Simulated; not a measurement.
# GeNH₄ (doublet): wB97M-V, B2PLYP, RPA-PBE over vertical spin and charge gaps and displaced geometries, cc-pVDZ

Aim: run GeNH₄ (doublet) with these functionals over vertical spin and charge gaps and displaced geometries, and hold them against the top wave-function level at the same points.

Computed with an electronic-structure code, Gaussian basis. Level: cc-pVDZ, all electrons in the functionals, frozen cores in the correlation of double hybrids and RPA.

To be run: wB97M-V, B2PLYP, RPA-PBE, at charge 0, doublet; charge 0, quartet; charge 1, singlet; charge 1, triplet; displaced geometry v1; displaced geometry v2.

21 further runs of the same task are left out: 1 for a known fault of the program, 6 that didn't finish, 14 set aside as unsound or not needed. Runs told in other sessions of the task aren't counted.

## (1) What is computed

The geometry is a PBE0/def2-TZVP stationary point (not a proven minimum). No spin-orbit coupling is included. The filled d shell of Ge may be among the frozen orbitals whatever the setting's name suggests.

6 atoms, charge 0, spin multiplicity 2.

Atoms are counted from 1 here; the program's logs count them from 0.

Bond lengths: Ge1–N2 1.842 Å, Ge1–H3 1.551 Å, Ge1–H4 1.551 Å, N2–H5 1.010 Å, N2–H6 1.010 Å. Angles: N2–Ge1–H3 105.6°, N2–Ge1–H4 105.6°, H3–Ge1–H4 110.5°, Ge1–N2–H5 115.9°, Ge1–N2–H6 115.9°, H5–N2–H6 109.4°.

No dispersion term is added; wB97M-V holds VV10 nonlocal correlation.

The geometry shown and the zero of energy belong to the point charge 0, doublet. The yardstick, UCCSDT(Q), and other wave-function levels (R restricted, U unrestricted, valence and pair active spaces) come from earlier runs.

## (2) wB97M-V, charge 0, doublet

File in.yaml:

```yaml
crystal:
  periodic: [false, false, false]
  atoms:
    - {symbol: Ge, position_ang: [0.041422, 0.000000, 0.323463]}
    - {symbol: N, position_ang: [-0.143010, 0.000000, -1.509253]}
    - {symbol: H, position_ang: [-0.692154, 1.274008, 0.817677]}
    - {symbol: H, position_ang: [-0.692154, -1.274008, 0.817677]}
    - {symbol: H, position_ang: [0.193213, 0.824355, -1.986759]}
    - {symbol: H, position_ang: [0.193213, -0.824355, -1.986759]}
basis:
  gaussian: {orbitals: cc-pVDZ}
magnetization: {spin_polarized: true, initial_magnetization: 1}
hamiltonian: {xc: {name: wB97M-V}}
output: {orbitals: {seedname: orbitals}}
```

Started as:

```
$ dft run in.yaml --threads 1 --pin off --events-out ev --progress --plain --max-ram 2393MiB
```

Output (excerpt; [...] marks lines left out):

```text
Functional definition: wB97M-V
  name "wB97M-V"
  cite "Mardirossian & Head-Gordon, J. Chem. Phys. 144, 214110 (2016) doi:10.1063/1.4952647"
  cite "Becke, J. Chem. Phys. 107, 8554 (1997) doi:10.1063/1.475007"
  cite "Vydrov & Van Voorhis, J. Chem. Phys. 133, 244103 (2010) doi:10.1063/1.3521275"
  # Of w^i u^j: cxij and so on, Table III.
[...]
  gx(w, u) = 1 - cx + cx01*u + cx10*w
  gss(w, u) = css00 + css04*u^4 + css10*w + css20*w^2 + css43*w^4*u^3
  gos(w, u) = cos00 + cos10*w + (cos20 + cos21*u)*w^2 + (cos60 + cos61*u)*w^6
[...]
      + integral(e_c_pw_mod_opposite_spin*gos(b97_w_opposite, b97_u_opposite)) + vv10(b, c)
637 factors; integrals over basis functions are off by at most 8.7e-4 eV
192 factors; integrals over basis functions are off by at most 3.8e-6 eV
[...]
mean field -58067.42922141 eV, -2133.9386643698 hartree, gradient 5.5e-5 eV, S^2 0.752876; 0 other end points of the search recorded, 0 dependent functions left out
reference -58067.42925636 eV, -2133.9386656539 hartree; 22, 21 occupied and 39, 40 virtual orbitals, 637 factors
Total energy: -58067.42925636 eV, -2133.9386656539 hartree
```

It took 19 s on 1 thread of Arm Neoverse N1, shared host.

From the report: ⟨S²⟩ of the determinant 0.753 (pure doublet: 0.75).

## (3) wB97M-V, charge 0, quartet

in.yaml: that of step 2 with these lines changed.

```diff
@@ -11,4 +11,4 @@
   gaussian: {orbitals: cc-pVDZ}
-magnetization: {spin_polarized: true, initial_magnetization: 1}
+magnetization: {spin_polarized: true, initial_magnetization: 3}
 hamiltonian: {xc: {name: wB97M-V}}
-output: {orbitals: {seedname: orbitals}}
+output: {forces: true, orbitals: {seedname: orbitals}}
```

Same command.

Output (excerpt; [...] marks lines left out):

```text
Functional definition: wB97M-V
  name "wB97M-V"
  cite "Mardirossian & Head-Gordon, J. Chem. Phys. 144, 214110 (2016) doi:10.1063/1.4952647"
  cite "Becke, J. Chem. Phys. 107, 8554 (1997) doi:10.1063/1.475007"
  cite "Vydrov & Van Voorhis, J. Chem. Phys. 133, 244103 (2010) doi:10.1063/1.3521275"
  # Of w^i u^j: cxij and so on, Table III.
[...]
  gx(w, u) = 1 - cx + cx01*u + cx10*w
  gss(w, u) = css00 + css04*u^4 + css10*w + css20*w^2 + css43*w^4*u^3
  gos(w, u) = cos00 + cos10*w + (cos20 + cos21*u)*w^2 + (cos60 + cos61*u)*w^6
[...]
      + integral(e_c_pw_mod_opposite_spin*gos(b97_w_opposite, b97_u_opposite)) + vv10(b, c)
637 factors; integrals over basis functions are off by at most 8.7e-4 eV
192 factors; integrals over basis functions are off by at most 3.8e-6 eV
[...]
mean field -58060.76381356 eV, -2133.6937151490 hartree, gradient 6.2e-5 eV, S^2 3.753255; 3 other end points of the search recorded, 0 dependent functions left out
[...]
reference -58060.76384754 eV, -2133.6937163979 hartree; 23, 20 occupied and 38, 41 virtual orbitals, 637 factors
Total energy: -58060.76384754 eV, -2133.6937163979 hartree
Atom 0 at     0.041422     0.000000     0.323463 Å, force    -0.225589     0.000000     6.084171 eV/Å
Atom 1 at    -0.143010     0.000000    -1.509253 Å, force    -0.414575     0.000000    -2.713274 eV/Å
Atom 2 at    -0.692154     1.274008     0.817677 Å, force     0.202059    -0.066429    -0.240283 eV/Å
Atom 3 at    -0.692154    -1.274008     0.817677 Å, force     0.202059     0.066429    -0.240283 eV/Å
Atom 4 at     0.193213     0.824355    -1.986759 Å, force     0.118023     2.125182    -1.445166 eV/Å
Atom 5 at     0.193213    -0.824355    -1.986759 Å, force     0.118023    -2.125182    -1.445166 eV/Å
Dipole moment:    -0.021097    -0.000000    -0.443549 e Å
```

Wall time 43 s (1 thread of Arm Neoverse N1, shared host).

From the report: ⟨S²⟩ of the determinant 3.753 (pure quartet: 3.75).

From charge 0, doublet: +6.665 eV.

## (4) wB97M-V, charge 1, singlet

in.yaml: that of step 3 with these lines changed.

```diff
@@ -11,4 +11,5 @@
   gaussian: {orbitals: cc-pVDZ}
-magnetization: {spin_polarized: true, initial_magnetization: 3}
+total_charge: 1
+magnetization: {spin_polarized: true, initial_magnetization: 0}
 hamiltonian: {xc: {name: wB97M-V}}
-output: {forces: true, orbitals: {seedname: orbitals}}
+output: {orbitals: {seedname: orbitals}}
```

The command is unchanged.

Output (excerpt; [...] marks lines left out):

```text
Functional definition: wB97M-V
  name "wB97M-V"
  cite "Mardirossian & Head-Gordon, J. Chem. Phys. 144, 214110 (2016) doi:10.1063/1.4952647"
  cite "Becke, J. Chem. Phys. 107, 8554 (1997) doi:10.1063/1.475007"
  cite "Vydrov & Van Voorhis, J. Chem. Phys. 133, 244103 (2010) doi:10.1063/1.3521275"
  # Of w^i u^j: cxij and so on, Table III.
[...]
  gx(w, u) = 1 - cx + cx01*u + cx10*w
  gss(w, u) = css00 + css04*u^4 + css10*w + css20*w^2 + css43*w^4*u^3
  gos(w, u) = cos00 + cos10*w + (cos20 + cos21*u)*w^2 + (cos60 + cos61*u)*w^6
[...]
      + integral(e_c_pw_mod_opposite_spin*gos(b97_w_opposite, b97_u_opposite)) + vv10(b, c)
637 factors; integrals over basis functions are off by at most 8.7e-4 eV
192 factors; integrals over basis functions are off by at most 3.8e-6 eV
[...]
mean field -58059.76252704 eV, -2133.6569185482 hartree, gradient 3.3e-5 eV, S^2 0.000000; 1 other end points of the search recorded, 0 dependent functions left out
reference -58059.76256203 eV, -2133.6569198339 hartree; 21, 21 occupied and 40, 40 virtual orbitals, 637 factors
Total energy: -58059.76256203 eV, -2133.6569198339 hartree
```

It took 19 s on 1 thread of Arm Neoverse N1, shared host.

From the report: ⟨S²⟩ of the determinant 0.000 (pure singlet: 0.00).

From charge 0, doublet: +7.667 eV.

## (5) wB97M-V, charge 1, triplet

in.yaml: that of step 4 with these lines changed.

```diff
@@ -12,3 +12,3 @@
 total_charge: 1
-magnetization: {spin_polarized: true, initial_magnetization: 0}
+magnetization: {spin_polarized: true, initial_magnetization: 2}
 hamiltonian: {xc: {name: wB97M-V}}
```

Launched as before.

Output (excerpt; [...] marks lines left out):

```text
Functional definition: wB97M-V
  name "wB97M-V"
  cite "Mardirossian & Head-Gordon, J. Chem. Phys. 144, 214110 (2016) doi:10.1063/1.4952647"
  cite "Becke, J. Chem. Phys. 107, 8554 (1997) doi:10.1063/1.475007"
  cite "Vydrov & Van Voorhis, J. Chem. Phys. 133, 244103 (2010) doi:10.1063/1.3521275"
  # Of w^i u^j: cxij and so on, Table III.
[...]
  gx(w, u) = 1 - cx + cx01*u + cx10*w
  gss(w, u) = css00 + css04*u^4 + css10*w + css20*w^2 + css43*w^4*u^3
  gos(w, u) = cos00 + cos10*w + (cos20 + cos21*u)*w^2 + (cos60 + cos61*u)*w^6
[...]
      + integral(e_c_pw_mod_opposite_spin*gos(b97_w_opposite, b97_u_opposite)) + vv10(b, c)
637 factors; integrals over basis functions are off by at most 8.7e-4 eV
192 factors; integrals over basis functions are off by at most 3.8e-6 eV
[...]
mean field -58057.25613054 eV, -2133.5648101756 hartree, gradient 8.1e-6 eV, S^2 2.003890; 3 other end points of the search recorded, 0 dependent functions left out
reference -58057.25616482 eV, -2133.5648114356 hartree; 22, 20 occupied and 39, 41 virtual orbitals, 637 factors
Total energy: -58057.25616482 eV, -2133.5648114356 hartree
```

Wall time 39 s (1 thread of Arm Neoverse N1, shared host).

From the report: ⟨S²⟩ of the determinant 2.004 (pure triplet: 2.00).

From charge 0, doublet: +10.173 eV.

## (6) wB97M-V, displaced geometry v1

File in.yaml:

```yaml
crystal:
  periodic: [false, false, false]
  atoms:
    - {symbol: Ge, position_ang: [0.043117, 0.002454, 0.327314]}
    - {symbol: N, position_ang: [-0.142149, -0.013689, -1.516555]}
    - {symbol: H, position_ang: [-0.643329, 1.319629, 0.767762]}
    - {symbol: H, position_ang: [-0.746105, -1.291202, 0.797564]}
    - {symbol: H, position_ang: [0.096876, 0.823341, -2.058361]}
    - {symbol: H, position_ang: [0.160588, -0.838387, -2.021177]}
basis:
  gaussian: {orbitals: cc-pVDZ}
magnetization: {spin_polarized: true, initial_magnetization: 1}
hamiltonian: {xc: {name: wB97M-V}}
output: {forces: true, orbitals: {seedname: orbitals}}
```

Same command.

Output (excerpt; [...] marks lines left out):

```text
Functional definition: wB97M-V
  name "wB97M-V"
  cite "Mardirossian & Head-Gordon, J. Chem. Phys. 144, 214110 (2016) doi:10.1063/1.4952647"
  cite "Becke, J. Chem. Phys. 107, 8554 (1997) doi:10.1063/1.475007"
  cite "Vydrov & Van Voorhis, J. Chem. Phys. 133, 244103 (2010) doi:10.1063/1.3521275"
  # Of w^i u^j: cxij and so on, Table III.
[...]
  gx(w, u) = 1 - cx + cx01*u + cx10*w
  gss(w, u) = css00 + css04*u^4 + css10*w + css20*w^2 + css43*w^4*u^3
  gos(w, u) = cos00 + cos10*w + (cos20 + cos21*u)*w^2 + (cos60 + cos61*u)*w^6
[...]
      + integral(e_c_pw_mod_opposite_spin*gos(b97_w_opposite, b97_u_opposite)) + vv10(b, c)
636 factors; integrals over basis functions are off by at most 1.0e-3 eV
192 factors; integrals over basis functions are off by at most 4.0e-6 eV
[...]
mean field -58067.40254091 eV, -2133.9376838793 hartree, gradient 6.1e-5 eV, S^2 0.753147; 0 other end points of the search recorded, 0 dependent functions left out
[...]
reference -58067.40257606 eV, -2133.9376851710 hartree; 22, 21 occupied and 39, 40 virtual orbitals, 636 factors
Total energy: -58067.40257606 eV, -2133.9376851710 hartree
Atom 0 at     0.043117     0.002454     0.327314 Å, force    -0.080188    -0.425448    -0.198252 eV/Å
Atom 1 at    -0.142149    -0.013689    -1.516555 Å, force    -0.169919     0.410868    -0.025464 eV/Å
Atom 2 at    -0.643329     1.319629     0.767762 Å, force    -0.091296    -0.035269     0.055549 eV/Å
Atom 3 at    -0.746105    -1.291202     0.797564 Å, force     0.203229     0.476152    -0.083691 eV/Å
Atom 4 at     0.096876     0.823341    -2.058361 Å, force     0.021868    -0.274914     0.296141 eV/Å
Atom 5 at     0.160588    -0.838387    -2.021177 Å, force     0.116306    -0.151388    -0.044283 eV/Å
Dipole moment:     0.172912     0.017131    -0.218962 e Å
```

It took 22 s on 1 thread of Arm Neoverse N1, shared host.

From the report: ⟨S²⟩ of the determinant 0.753 (pure doublet: 0.75).

From charge 0, doublet: +0.027 eV.

## (7) wB97M-V, displaced geometry v2

File in.yaml:

```yaml
crystal:
  periodic: [false, false, false]
  atoms:
    - {symbol: Ge, position_ang: [0.068849, 0.001819, 0.322990]}
    - {symbol: N, position_ang: [-0.280457, 0.010193, -1.498133]}
    - {symbol: H, position_ang: [-0.752981, 1.251777, 0.820617]}
    - {symbol: H, position_ang: [-0.669872, -1.351510, 0.838831]}
    - {symbol: H, position_ang: [0.112435, 0.727721, -2.068488]}
    - {symbol: H, position_ang: [0.245966, -0.900726, -2.049522]}
basis:
  gaussian: {orbitals: cc-pVDZ}
magnetization: {spin_polarized: true, initial_magnetization: 1}
hamiltonian: {xc: {name: wB97M-V}}
output: {orbitals: {seedname: orbitals}}
```

Launched as before.

Output (excerpt; [...] marks lines left out):

```text
Functional definition: wB97M-V
  name "wB97M-V"
  cite "Mardirossian & Head-Gordon, J. Chem. Phys. 144, 214110 (2016) doi:10.1063/1.4952647"
  cite "Becke, J. Chem. Phys. 107, 8554 (1997) doi:10.1063/1.475007"
  cite "Vydrov & Van Voorhis, J. Chem. Phys. 133, 244103 (2010) doi:10.1063/1.3521275"
  # Of w^i u^j: cxij and so on, Table III.
[...]
  gx(w, u) = 1 - cx + cx01*u + cx10*w
  gss(w, u) = css00 + css04*u^4 + css10*w + css20*w^2 + css43*w^4*u^3
  gos(w, u) = cos00 + cos10*w + (cos20 + cos21*u)*w^2 + (cos60 + cos61*u)*w^6
[...]
      + integral(e_c_pw_mod_opposite_spin*gos(b97_w_opposite, b97_u_opposite)) + vv10(b, c)
636 factors; integrals over basis functions are off by at most 1.1e-3 eV
192 factors; integrals over basis functions are off by at most 4.9e-6 eV
[...]
mean field -58066.88584471 eV, -2133.9186956444 hartree, gradient 7.5e-5 eV, S^2 0.753317; 0 other end points of the search recorded, 0 dependent functions left out
reference -58066.88587978 eV, -2133.9186969328 hartree; 22, 21 occupied and 39, 40 virtual orbitals, 636 factors
Total energy: -58066.88587978 eV, -2133.9186969328 hartree
```

Run time: 19 s. Hardware: 1 thread of Arm Neoverse N1, shared host.

From the report: ⟨S²⟩ of the determinant 0.753 (pure doublet: 0.75).

From charge 0, doublet: +0.543 eV.

## (8) B2PLYP, charge 0, doublet

File in.yaml:

```yaml
crystal:
  periodic: [false, false, false]
  atoms:
    - {symbol: Ge, position_ang: [0.041422, 0.000000, 0.323463]}
    - {symbol: N, position_ang: [-0.143010, 0.000000, -1.509253]}
    - {symbol: H, position_ang: [-0.692154, 1.274008, 0.817677]}
    - {symbol: H, position_ang: [-0.692154, -1.274008, 0.817677]}
    - {symbol: H, position_ang: [0.193213, 0.824355, -1.986759]}
    - {symbol: H, position_ang: [0.193213, -0.824355, -1.986759]}
basis:
  gaussian: {orbitals: cc-pVDZ}
magnetization: {spin_polarized: true, initial_magnetization: 1}
hamiltonian: {xc: {name: B2PLYP}}
correlation: {electrons: outside_noble_gas}
```

Launched as before.

Output (excerpt; [...] marks lines left out):

```text
Functional definition: B2PLYP
  name "B2PLYP"
  cite "Grimme, J. Chem. Phys. 124, 034108 (2006) doi:10.1063/1.2148954"
  cite "Becke, Phys. Rev. A 38, 3098 (1988) doi:10.1103/PhysRevA.38.3098"
  cite "Lee, Yang & Parr, Phys. Rev. B 37, 785 (1988) doi:10.1103/PhysRevB.37.785"
[...]
637 factors; integrals over basis functions are off by at most 8.7e-4 eV
[...]
mean field -58056.05949432 eV, -2133.5208346057 hartree, gradient 4.5e-6 eV, S^2 0.755164; 0 other end points of the search recorded, 0 dependent functions left out
15 core orbitals not correlated: weight in the atoms' cores, before any rotation towards them, 0.997 or more for the frozen orbitals, at most 0.002 for the correlated occupied ones
reference -58056.05963084 eV, -2133.5208396227 hartree; 7, 6 occupied and 39, 40 virtual orbitals, 637 factors
second order -8.81622145 eV of doubles, -0.00000000 eV of singles
Total energy: -58058.44001063 eV, -2133.6083169666 hartree
```

It took 4.5 s on 1 thread of Arm Neoverse N1, shared host.

From the report: ⟨S²⟩ of the determinant 0.755 (pure doublet: 0.75).

## (9) B2PLYP, charge 0, quartet

in.yaml: that of step 8 with these lines changed.

```diff
@@ -11,3 +11,3 @@
   gaussian: {orbitals: cc-pVDZ}
-magnetization: {spin_polarized: true, initial_magnetization: 1}
+magnetization: {spin_polarized: true, initial_magnetization: 3}
 hamiltonian: {xc: {name: B2PLYP}}
```

Launched as before.

Output (excerpt; [...] marks lines left out):

```text
Functional definition: B2PLYP
  name "B2PLYP"
  cite "Grimme, J. Chem. Phys. 124, 034108 (2006) doi:10.1063/1.2148954"
  cite "Becke, Phys. Rev. A 38, 3098 (1988) doi:10.1103/PhysRevA.38.3098"
  cite "Lee, Yang & Parr, Phys. Rev. B 37, 785 (1988) doi:10.1103/PhysRevB.37.785"
[...]
637 factors; integrals over basis functions are off by at most 8.7e-4 eV
[...]
mean field -58049.86826216 eV, -2133.2933110203 hartree, gradient 8.3e-6 eV, S^2 3.755647; 4 other end points of the search recorded, 0 dependent functions left out
15 core orbitals not correlated: weight in the atoms' cores, before any rotation towards them, 0.993 or more for the frozen orbitals, at most 0.006 for the correlated occupied ones
reference -58049.86840812 eV, -2133.2933163846 hartree; 8, 5 occupied and 38, 41 virtual orbitals, 637 factors
second order -7.68930843 eV of doubles, -0.00000000 eV of singles
Total energy: -58051.94452140 eV, -2133.3696121402 hartree
```

It took 15 s on 1 thread of Arm Neoverse N1, shared host.

From the report: ⟨S²⟩ of the determinant 3.756 (pure quartet: 3.75).

From charge 0, doublet: +6.495 eV.

## (10) B2PLYP, charge 1, singlet

in.yaml: that of step 9 with these lines changed.

```diff
@@ -11,3 +11,4 @@
   gaussian: {orbitals: cc-pVDZ}
-magnetization: {spin_polarized: true, initial_magnetization: 3}
+total_charge: 1
+magnetization: {spin_polarized: true, initial_magnetization: 0}
 hamiltonian: {xc: {name: B2PLYP}}
```

Launched as before.

Output (excerpt; [...] marks lines left out):

```text
Functional definition: B2PLYP
  name "B2PLYP"
  cite "Grimme, J. Chem. Phys. 124, 034108 (2006) doi:10.1063/1.2148954"
  cite "Becke, Phys. Rev. A 38, 3098 (1988) doi:10.1103/PhysRevA.38.3098"
  cite "Lee, Yang & Parr, Phys. Rev. B 37, 785 (1988) doi:10.1103/PhysRevB.37.785"
[...]
637 factors; integrals over basis functions are off by at most 8.7e-4 eV
[...]
mean field -58048.42796218 eV, -2133.2403809723 hartree, gradient 5.8e-6 eV, S^2 0.000000; 4 other end points of the search recorded, 0 dependent functions left out
15 core orbitals not correlated: weight in the atoms' cores, before any rotation towards them, 0.998 or more for the frozen orbitals, at most 0.002 for the correlated occupied ones
reference -58048.42808370 eV, -2133.2403854381 hartree; 6, 6 occupied and 40, 40 virtual orbitals, 637 factors
second order -9.30910199 eV of doubles, -0.00000000 eV of singles
Total energy: -58050.94154123 eV, -2133.3327532989 hartree
```

Wall time 14 s (1 thread of Arm Neoverse N1, shared host).

From the report: ⟨S²⟩ of the determinant 0.000 (pure singlet: 0.00).

From charge 0, doublet: +7.498 eV.

## (11) B2PLYP, charge 1, triplet

in.yaml: that of step 10 with these lines changed.

```diff
@@ -12,3 +12,3 @@
 total_charge: 1
-magnetization: {spin_polarized: true, initial_magnetization: 0}
+magnetization: {spin_polarized: true, initial_magnetization: 2}
 hamiltonian: {xc: {name: B2PLYP}}
```

Launched as before.

Output (excerpt; [...] marks lines left out):

```text
Functional definition: B2PLYP
  name "B2PLYP"
  cite "Grimme, J. Chem. Phys. 124, 034108 (2006) doi:10.1063/1.2148954"
  cite "Becke, Phys. Rev. A 38, 3098 (1988) doi:10.1103/PhysRevA.38.3098"
  cite "Lee, Yang & Parr, Phys. Rev. B 37, 785 (1988) doi:10.1103/PhysRevB.37.785"
[...]
637 factors; integrals over basis functions are off by at most 8.7e-4 eV
[...]
mean field -58046.48803436 eV, -2133.1690899399 hartree, gradient 1.9e-6 eV, S^2 2.006250; 4 other end points of the search recorded, 0 dependent functions left out
15 core orbitals not correlated: weight in the atoms' cores, before any rotation towards them, 0.992 or more for the frozen orbitals, at most 0.006 for the correlated occupied ones
reference -58046.48815971 eV, -2133.1690945466 hartree; 7, 5 occupied and 39, 41 virtual orbitals, 637 factors
second order -6.96867084 eV of doubles, -0.00000000 eV of singles
Total energy: -58048.36970084 eV, -2133.2382399077 hartree
```

It took 14 s on 1 thread of Arm Neoverse N1, shared host.

From the report: ⟨S²⟩ of the determinant 2.006 (pure triplet: 2.00).

From charge 0, doublet: +10.070 eV.

## (12) B2PLYP, displaced geometry v1

File in.yaml:

```yaml
crystal:
  periodic: [false, false, false]
  atoms:
    - {symbol: Ge, position_ang: [0.043117, 0.002454, 0.327314]}
    - {symbol: N, position_ang: [-0.142149, -0.013689, -1.516555]}
    - {symbol: H, position_ang: [-0.643329, 1.319629, 0.767762]}
    - {symbol: H, position_ang: [-0.746105, -1.291202, 0.797564]}
    - {symbol: H, position_ang: [0.096876, 0.823341, -2.058361]}
    - {symbol: H, position_ang: [0.160588, -0.838387, -2.021177]}
basis:
  gaussian: {orbitals: cc-pVDZ}
magnetization: {spin_polarized: true, initial_magnetization: 1}
hamiltonian: {xc: {name: B2PLYP}}
correlation: {electrons: outside_noble_gas}
```

Launched as before.

Output (excerpt; [...] marks lines left out):

```text
Functional definition: B2PLYP
  name "B2PLYP"
  cite "Grimme, J. Chem. Phys. 124, 034108 (2006) doi:10.1063/1.2148954"
  cite "Becke, Phys. Rev. A 38, 3098 (1988) doi:10.1103/PhysRevA.38.3098"
  cite "Lee, Yang & Parr, Phys. Rev. B 37, 785 (1988) doi:10.1103/PhysRevB.37.785"
[...]
636 factors; integrals over basis functions are off by at most 1.0e-3 eV
[...]
mean field -58056.02703267 eV, -2133.5196416623 hartree, gradient 7.7e-6 eV, S^2 0.755784; 0 other end points of the search recorded, 0 dependent functions left out
15 core orbitals not correlated: weight in the atoms' cores, before any rotation towards them, 0.997 or more for the frozen orbitals, at most 0.002 for the correlated occupied ones
reference -58056.02717022 eV, -2133.5196467168 hartree; 7, 6 occupied and 39, 40 virtual orbitals, 636 factors
second order -8.85618354 eV of doubles, -0.00000000 eV of singles
Total energy: -58058.41833977 eV, -2133.6075205772 hartree
```

Run time: 4.4 s. Hardware: 1 thread of Arm Neoverse N1, shared host.

From the report: ⟨S²⟩ of the determinant 0.756 (pure doublet: 0.75).

From charge 0, doublet: +0.022 eV.

[end of part 1 of 2]
